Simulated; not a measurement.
**KEu3 under changes of volume**

One of the cells (51.528 Å³/atom); the others are scaled copies at fixed shape and fractional positions:

```
CELL_PARAMETERS angstrom
-2.91863 2.91863 6.04901
2.91863 -2.91863 6.04901
2.91863 2.91863 -6.04901
ATOMIC_POSITIONS crystal
Eu 0.50000 0.50000 0.00000
Eu 0.25000 0.75000 0.50000
Eu 0.75000 0.25000 0.50000
K 0.00000 0.00000 0.00000
```

The cell comes from a database or a generator and needn't be the stable form of this composition.

```yaml
Program: an electronic-structure code
Functional: PBE
Potentials_or_basis: built-in PAW
Cutoff: "420 eV (not typed: the program's choice for these potentials)"
k_mesh: 7 × 7 × 7
Occupations: fermi-dirac, width 0.05 eV
Spin: collinear spin, ferromagnetic start
Starting_moments: "[7.0, 7.0, 7.0, 0.0] μB"
```

| volume (Å³/atom) | energy over the lowest point (meV/atom) | pressure (GPa) | moment (μB per cell) |
| --- | --- | --- | --- |
| 48.436 | ? | ? | ? |
| 49.467 | 0.00 | 0.0 | 22.40 |
| 50.497 | 0.22 | -0.1 | 22.35 |
| 51.528 | 1.53 | -0.3 | 22.31 |
| 52.558 | 3.88 | -0.5 | 22.29 |
| 53.589 | 7.22 | -0.6 | 22.27 |
| 54.619 | 11.45 | -0.7 | 22.25 |

Problem. What does the run at 48.436 Å³/atom give?

Solution. Energy over the lowest point 0.94 meV/atom; pressure 0.2 GPa; moment 22.46 μB per cell.

Worked out: A Birch-Murnaghan fit of order 3 (a polynomial in V^(-2/3)) to the other rows has its minimum at 49.79 Å³/atom with B0 = V·E''(V) = 8.6 GPa (rough, since the energies scatter) at fixed shape and positions, which overstates the stiffness. It gives 0.96 meV/atom at 48.436 Å³/atom, against the run's 0.94, and -dE/dV = 0.2 GPa, against 0.2. A parabola through the other rows of the moment, of slope -0.0559 μB per Å³/atom there, extrapolates to 22.45 μB, against the run's 22.46.

Energies are extrapolated to zero smearing.

Caveats: without U or exact exchange the f levels are misplaced, which can close gaps and shift moments and volumes.

Time and hardware: 7 timed runs behind this (PBE single point; inputs of 4 atoms) needed 91 s to 1.9 min of wall time each (median 1.7 min), on 2 threads of Intel Xeon at 2.5 GHz (Skylake/Cascade Lake). Launch command: `dft run input.yaml --threads 2 --pin off --max-ram 5120MiB --backend cpu --events-out ev --progress --plain --runs-dir out`. The hosts were shared, and the program was a development build.
